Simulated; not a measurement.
# CsPbCl3: a trial structure relaxed

Where does CsPbCl3 go from the start given, structure listed in a database for this formula (Amm2, No. 38)?

Program: an electronic-structure code. Level of theory: DFT PBE, scalar-relativistic, plane waves, PAW. These are calculated values, not measurements.

### 1 The starting structure

Symmetry: Amm2, No. 38, orthorhombic system. Conventional cell: a = 5.764 Å, b = 11.118 Å, c = 11.134 Å, α = 90.00°, β = 90.00°, γ = 90.00°. Cs (site symmetry mm2) has 8 Cl at 3.58 to 3.96 Å in its first shell of neighbours. Cs (site symmetry mm2) is surrounded by 8 Cl at 3.58 to 3.94 Å. Pb (site symmetry m) has 6 Cl at 2.85 to 2.88 Å in its first shell of neighbours. Around Cl (site symmetry m) lie 2 Pb at 2.85 to 2.87 Å and 2 Cs at 3.58 Å. Cl (site symmetry m) has 2 Pb at 2.88 Å and 4 Cs at 3.91 to 3.96 Å in its first shell of neighbours. Cl (site symmetry mm2) has 2 Pb at 2.86 Å and 2 Cs at 3.58 Å in its first shell of neighbours.

As a file:

```cif
data_structure
_symmetry_space_group_name_H-M 'P 1'
_symmetry_Int_Tables_number 1
_cell_length_a 5.7636
_cell_length_b 7.8675
_cell_length_c 7.8675
_cell_angle_alpha 89.917
_cell_angle_beta 90.000
_cell_angle_gamma 90.000
_cell_volume 356.75
loop_
_atom_site_label
_atom_site_type_symbol
_atom_site_fract_x
_atom_site_fract_y
_atom_site_fract_z
_atom_site_occupancy
Cs1 Cs 0.50000 0.99499 0.99499 1
Cs2 Cs 0.50000 0.48979 0.48979 1
Pb1 Pb 0.00000 0.49343 0.99215 1
Pb2 Pb 0.00000 0.99215 0.49343 1
Cl1 Cl 0.00000 0.68459 0.30189 1
Cl2 Cl 0.50000 0.98961 0.49171 1
Cl3 Cl 0.50000 0.49171 0.98961 1
Cl4 Cl 0.00000 0.80461 0.80461 1
Cl5 Cl 0.00000 0.18523 0.18523 1
Cl6 Cl 0.00000 0.30189 0.68459 1
```

### 2 Probe: one point at the start

The input, input.yaml:

```yaml
crystal:
  lattice:
    - [5.76356648, 0.0, 0.0]
    - [0.0, 5.5591321595, 5.5671969669]
    - [0.0, -5.5591321595, 5.5671969669]
  atoms:
    - { symbol: Cs, position: [0.5, 0.99498888, 0.99498888] }
    - { symbol: Cs, position: [0.5, 0.4897937, 0.4897937] }
    - { symbol: Pb, position: [0.0, 0.49343078, 0.99215007] }
    - { symbol: Pb, position: [0.0, 0.99215007, 0.49343078] }
    - { symbol: Cl, position: [0.0, 0.6845871, 0.30188506] }
    - { symbol: Cl, position: [0.5, 0.98960809, 0.4917134] }
    - { symbol: Cl, position: [0.5, 0.4917134, 0.98960809] }
    - { symbol: Cl, position: [0.0, 0.80460917, 0.80460917] }
    - { symbol: Cl, position: [0.0, 0.18523076, 0.18523076] }
    - { symbol: Cl, position: [0.0, 0.30188506, 0.6845871] }
basis:
  ecutwfc: 420
kpoints:
  mp_grid: { grid: [4, 2, 2] }
hamiltonian:
  xc: pbe
scf:
  occupations: { method: gaussian, width: 0.1 }
  lower_state_search: "off"
output:
  forces: true
  stress: true
  eigenvalues: true
```

Command:

```console
$ dft run input.yaml --threads 1 --pin off --max-ram 2560MiB --backend cpu --events-out ev --progress --plain --runs-dir out
```

The program printed, cut to the lines that bear on the results:

```text
[...]
SCF converged after 6 iterations
Free energy (F): -41646.731338 eV
[...]
E sigma→0 (E₀):  -41646.731338 eV
Fermi energy:    4.562997 eV
[...]
--- Forces (eV/Å), atoms counted from 1 ---
  atom   1  Cs     0.00000000     0.00000000    -0.01123927
  atom   2  Cs     0.00000000     0.00000000     0.00470571
  atom   3  Pb     0.00000000     0.00974735     0.00574582
  atom   4  Pb     0.00000000    -0.00974735     0.00574582
  atom   5  Cl     0.00000000    -0.05082095    -0.01124460
  atom   6  Cl     0.00000000     0.00635359     0.00574940
  atom   7  Cl     0.00000000    -0.00635359     0.00574940
  atom   8  Cl     0.00000000     0.00000000     0.04031179
[...]
--- Stress (GPa, compression-positive) ---
        0.687345       0.000000       0.000000
        0.000000       0.879284       0.000000
        0.000000       0.000000       0.867611
  P = ⅓ Tr σ = 0.8114 GPa (8.114 kbar)
--- Band table (eV; the first three rows and the last of 9) ---
[...]
```

It took 11 s on 1 thread of Intel Xeon at 2.70GHz, shared host; peak memory 0.54 GiB.

From the probe: pressure 0.8 GPa, largest force 0.05 eV/Å, gap on this mesh 2.26 eV. By this gap the next run takes a mesh of 6×4×4 and a smearing of 0.02 eV.

(Continued in part 2 of 3.)
